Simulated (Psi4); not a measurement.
# SiHCl3 (trichlorosilane) at TPSS/def2-SVPD

What is the energy change on altering one bond length of SiHCl3 (trichlorosilane) at TPSS/def2-SVPD? 

Program for the calculation: Psi4 1.11.

2 further runs of the same task are left out: 1 that didn't finish, 1 set aside as unsound or not needed. Runs told in other sessions of the task aren't counted.

**What was measured.**

From NIST CCCBDB, for the gas: dipole moment 0.86 D.

The runs below are set against these values where they give the same quantity.

### 1 The molecule

The species is SiHCl3 (5 atoms), meant as a singlet with charge 0. SMILES: `Cl[SiH](Cl)Cl`. Geometry: relaxed at PBE0-D4/def2-TZVP.

Bond lengths: Cl1–Si2 2.030 Å, Si2–Cl3 2.030 Å, Si2–Cl4 2.030 Å, Si2–H5 1.469 Å. Angles: Cl1–Si2–Cl3 109.5°, Cl1–Si2–Cl4 109.5°, Cl3–Si2–Cl4 109.5°, Cl1–Si2–H5 109.5°, Cl3–Si2–H5 109.4°, Cl4–Si2–H5 109.4°.

### 2 Energy and gradient at TPSS/def2-SVPD

cl3hsi.dat

```
memory 2.2 GB

molecule molecule1 {
  0 1
  Cl     1.690930    -0.571430     0.891880
  Si    -0.081300    -0.012690     0.075440
  Cl     0.017700     1.933700    -0.491290
  Cl    -0.476020    -1.170520    -1.544190
  H     -1.151310    -0.179060     1.068150
  symmetry c1
}

set {
  basis def2-SVPD
  reference rks
  puream true
  e_convergence 1e-09
  d_convergence 1e-08
  scf_type pk
  dft_radial_points 99
  dft_spherical_points 590
}

energy_value, wavefunction = gradient('tpss', return_wfn=True)
oeprop(wavefunction, 'DIPOLE', 'MULLIKEN_CHARGES', 'QUADRUPOLE')
print_variables()
```

The run is started by

```bash
$ psi4 -i cl3hsi.dat -o cl3hsi.out -n 1
```

cl3hsi.out, shortened:

```text
[...]
  Running in c1 symmetry.
[...]
  Nuclear repulsion =  338.990847764318517
[...]
  Multiplicity = 1
[...]
  Nalpha       = 33
  Nbeta        = 33
[...]
    Number of basis functions: 113
[...]
   @RKS iter   1: -1670.36215416540085    1.56431e-01   3.01463e-03 DIIS/ADIIS
[...]
   @RKS iter   9: -1670.42224860540659   -1.05274e-10   9.81919e-09 DIIS
[...]
    Orbital Energies [Eh]
    ---------------------
    Doubly Occupied:
       1A   -101.004593     2A   -101.004585     3A   -101.004581
       4A    -65.797888     5A     -9.276430     6A     -9.276428
       7A     -9.276423     8A     -7.061027     9A     -7.061021
      10A     -7.061018    11A     -7.054046    12A     -7.054043
      13A     -7.054019    14A     -7.053996    15A     -7.053985
      16A     -7.053982    17A     -5.230103    18A     -3.610585
      19A     -3.610584    20A     -3.606244    21A     -0.825003
      22A     -0.789164    23A     -0.789163    24A     -0.517655
      25A     -0.409098    26A     -0.409097    27A     -0.405440
      28A     -0.337763    29A     -0.337761    30A     -0.317330
      31A     -0.317328    32A     -0.314323    33A     -0.303165
[...]
  @RKS Final Energy: -1670.42224860540659
   => Energetics <=
    Nuclear Repulsion Energy =            338.9908477643185165
    One-Electron Energy =               -2982.0430974823811994
    Two-Electron Energy =                1078.7822010073380170
    DFT Exchange-Correlation Energy =    -106.1521998946819565
    Empirical Dispersion Energy =           0.0000000000000000
    VV10 Nonlocal Energy =                  0.0000000000000000
    Total Energy =                      -1670.4222486054065939
[...]
  -Total Gradient:
     Atom            X                  Y                   Z
    ------   -----------------  -----------------  -----------------
       1       -0.012863020226     0.004067132594    -0.005966981342
       2        0.009575215553     0.001499993389    -0.008883973413
       3       -0.000667251195    -0.014188308556     0.004081589031
       4        0.002900834294     0.008424719968     0.011753145905
       5        0.001048503278     0.000171078945    -0.000975026802
[...]
 Multipole Moments:
 ------------------------------------------------------------------------------------
     Multipole            Electronic (a.u.)      Nuclear  (a.u.)        Total (a.u.)
 ------------------------------------------------------------------------------------
 L = 1.  Multiply by 2.5417464519 to convert [e a0] to [Debye]
 Dipole X            :          1.4392090           -1.6800177           -0.2408087
 Dipole Y            :          0.2237985           -0.2613269           -0.0375284
 Dipole Z            :         -1.3352434            1.5586836            0.2234402
 Magnitude           :                                                    0.3306399
 L = 2.  Multiply by 1.3450342976 to convert [e a0^2] to [Debye ang]
 Quadrupole XX       :       -211.5572909          173.6115320          -37.9457589
 Quadrupole XY       :         25.0084037          -24.8926127            0.1157910
[...]
  Mulliken Charges: (a.u.)
   Center  Symbol    Alpha    Beta     Spin     Total
       1    CL     8.73627  8.73627  0.00000 -0.47254
       2    SI     6.35637  6.35637  0.00000  1.28727
       3    CL     8.73627  8.73627  0.00000 -0.47254
       4    CL     8.73627  8.73627  0.00000 -0.47254
       5     H     0.43482  0.43482  0.00000  0.13036
   Total alpha = 33.00000, Total beta = 33.00000, Total charge = -0.00000
  Variable Map:
  ----------------------------------------------------------------------------
  "CURRENT ENERGY"              =>   -1670.422248605407
[...]
```

Run time: 31 s. Hardware: 1 thread of AMD EPYC 9R45 (Zen 5), shared host; peak memory 0.84 GiB.

### 3 The distorted shape: a single-point energy at TPSS/def2-SVPD

job.py

```python
import psi4

psi4.set_memory('2200 MB')
psi4.set_num_threads(1)
psi4.set_output_file('run.log', False)

molecule = psi4.geometry("""
0 1
Cl
Si 1 2.029671
Cl 2 3.6533 1 109.49501
Cl 2 2.029674 1 109.49703 3 120.05947
H 2 1.469038 1 109.45023 4 119.97676
units angstrom
symmetry c1
""")

psi4.set_options(dict(puream=True, e_convergence=1e-09, d_convergence=1e-08, scf_type='pk', dft_radial_points=99, dft_spherical_points=590))

result = psi4.energy("tpss/def2-SVPD", molecule=molecule)
print('E =', round(result, 9))
for k, v in sorted(psi4.core.scalar_variables().items()):
    print(f'{k:45s} {v:18.10f}')
```

The run is started by

```bash
$ python job.py
```

run.log, shortened:

```text
[...]
  Running in c1 symmetry.
[...]
  Nuclear repulsion =  282.676155888843880
[...]
  Multiplicity = 1
[...]
  Nalpha       = 33
  Nbeta        = 33
[...]
    Number of basis functions: 113
[...]
   @RKS iter   1: -1670.11136577824027   -1.34208e-02   4.10227e-03 DIIS/ADIIS
[...]
   @RKS iter  15: -1670.28990112204406   -1.59162e-12   4.41154e-09 DIIS
[...]
    Orbital Energies [Eh]
    ---------------------
    Doubly Occupied:
       1A   -101.050819     2A   -101.050801     3A   -100.934466
       4A    -65.841583     5A     -9.322113     6A     -9.322111
       7A     -9.202044     8A     -7.106945     9A     -7.106941
      10A     -7.100206    11A     -7.100206    12A     -7.099123
      13A     -7.099108    14A     -6.989372    15A     -6.979031
      16A     -6.979025    17A     -5.273568    18A     -3.654532
      19A     -3.653655    20A     -3.649623    21A     -0.854929
      22A     -0.830330    23A     -0.679125    24A     -0.552928
      25A     -0.443385    26A     -0.439106    27A     -0.392218
      28A     -0.362762    29A     -0.362458    30A     -0.350652
      31A     -0.264332    32A     -0.235083    33A     -0.235012
[...]
  @RKS Final Energy: -1670.28990112204406
   => Energetics <=
    Nuclear Repulsion Energy =            282.6761558888438799
    One-Electron Energy =               -2868.7916754523976124
    Two-Electron Energy =                1021.7943893005548261
    DFT Exchange-Correlation Energy =    -105.9687708590451933
    Empirical Dispersion Energy =           0.0000000000000000
    VV10 Nonlocal Energy =                  0.0000000000000000
    Total Energy =                      -1670.2899011220440570
[...]
 Multipole Moments:
 ------------------------------------------------------------------------------------
     Multipole            Electronic (a.u.)      Nuclear  (a.u.)        Total (a.u.)
 ------------------------------------------------------------------------------------
 L = 1.  Multiply by 2.5417464519 to convert [e a0] to [Debye]
 Dipole X            :          1.7656576           -1.8842051           -0.1185475
 Dipole Y            :          0.6444590            1.7731499            2.4176089
 Dipole Z            :         -1.3082408            0.5248664           -0.7833744
 Magnitude           :                                                    2.5441230
[...]
```

Standard output:

```text
E = -1670.289901122
CURRENT ENERGY                                  -1670.2899011220
CURRENT REFERENCE ENERGY                        -1670.2899011220
DD SOLVATION ENERGY                                 0.0000000000
DFT FUNCTIONAL TOTAL ENERGY                     -1670.2899011220
DFT TOTAL ENERGY                                -1670.2899011220
DFT VV10 ENERGY                                     0.0000000000
DFT XC ENERGY                                    -105.9687708590
GRID ELECTRONS ALPHA                               32.9999990389
GRID ELECTRONS BETA                                32.9999990389
GRID ELECTRONS TOTAL                               65.9999980777
NUCLEAR REPULSION ENERGY                          282.6761558888
ONE-ELECTRON ENERGY                             -2868.7916754524
PCM POLARIZATION ENERGY                             0.0000000000
PE ENERGY                                           0.0000000000
SCF ITERATION ENERGY                            -1670.2899011220
SCF ITERATIONS                                     15.0000000000
SCF TOTAL ENERGY                                -1670.2899011220
TWO-ELECTRON ENERGY                              1021.7943893006
XC GRID RADIAL POINTS                              99.0000000000
XC GRID SPHERICAL POINTS                          590.0000000000
XC GRID TOTAL POINTS                           279385.0000000000
```

Run time: 34 s. Hardware: 1 thread of AMD EPYC 9R45 (Zen 5), shared host; peak memory 0.82 GiB.

### 4 What came out

Level: TPSS/def2-SVPD.

| quantity | value |
| --- | --- |
| first shape: total energy | -1670.42225 Eh |
| first shape: dipole moment | 0.84 D |
| first shape: HOMO energy | -8.25 eV |
| first shape: LUMO energy | -1.13 eV |
| first shape: HOMO–LUMO gap | 7.12 eV |
| first shape: largest force on an atom | 0.760 eV/Å |
| distorted shape: total energy | -1670.28990 Eh |
| distorted shape: dipole moment | 6.47 D |
| distorted shape: HOMO energy | -6.40 eV |
| distorted shape: LUMO energy | -5.86 eV |
| distorted shape: HOMO–LUMO gap | 0.53 eV |
| energy change with the Si2–Cl3 bond stretched from 2.030 to 3.653 Å | 3.601 eV |

**Reading.** One bond (distorted shape) is far stretched, which a spin-restricted single reference describes badly; a broken-symmetry solution may lie lower. With the Si2–Cl3 bond stretched from 2.030 to 3.653 Å the energy rises by 3.60 eV (347 kJ/mol). The first shape isn't relaxed at this level, so the change isn't measured from a minimum. A restricted reference can't describe the breaking bond well at this length. The largest force (first shape) is 0.76 eV/Å: the shape isn't a stationary point for this species at this level. Mulliken charges (first shape) run from -0.47 on Cl1 to +1.29 on Si2; in a basis this large or diffuse they mean little. Experiment gives 0.86 D for the dipole moment (NIST CCCBDB), so the computed value is 0.02 D (2.3 %) too low.
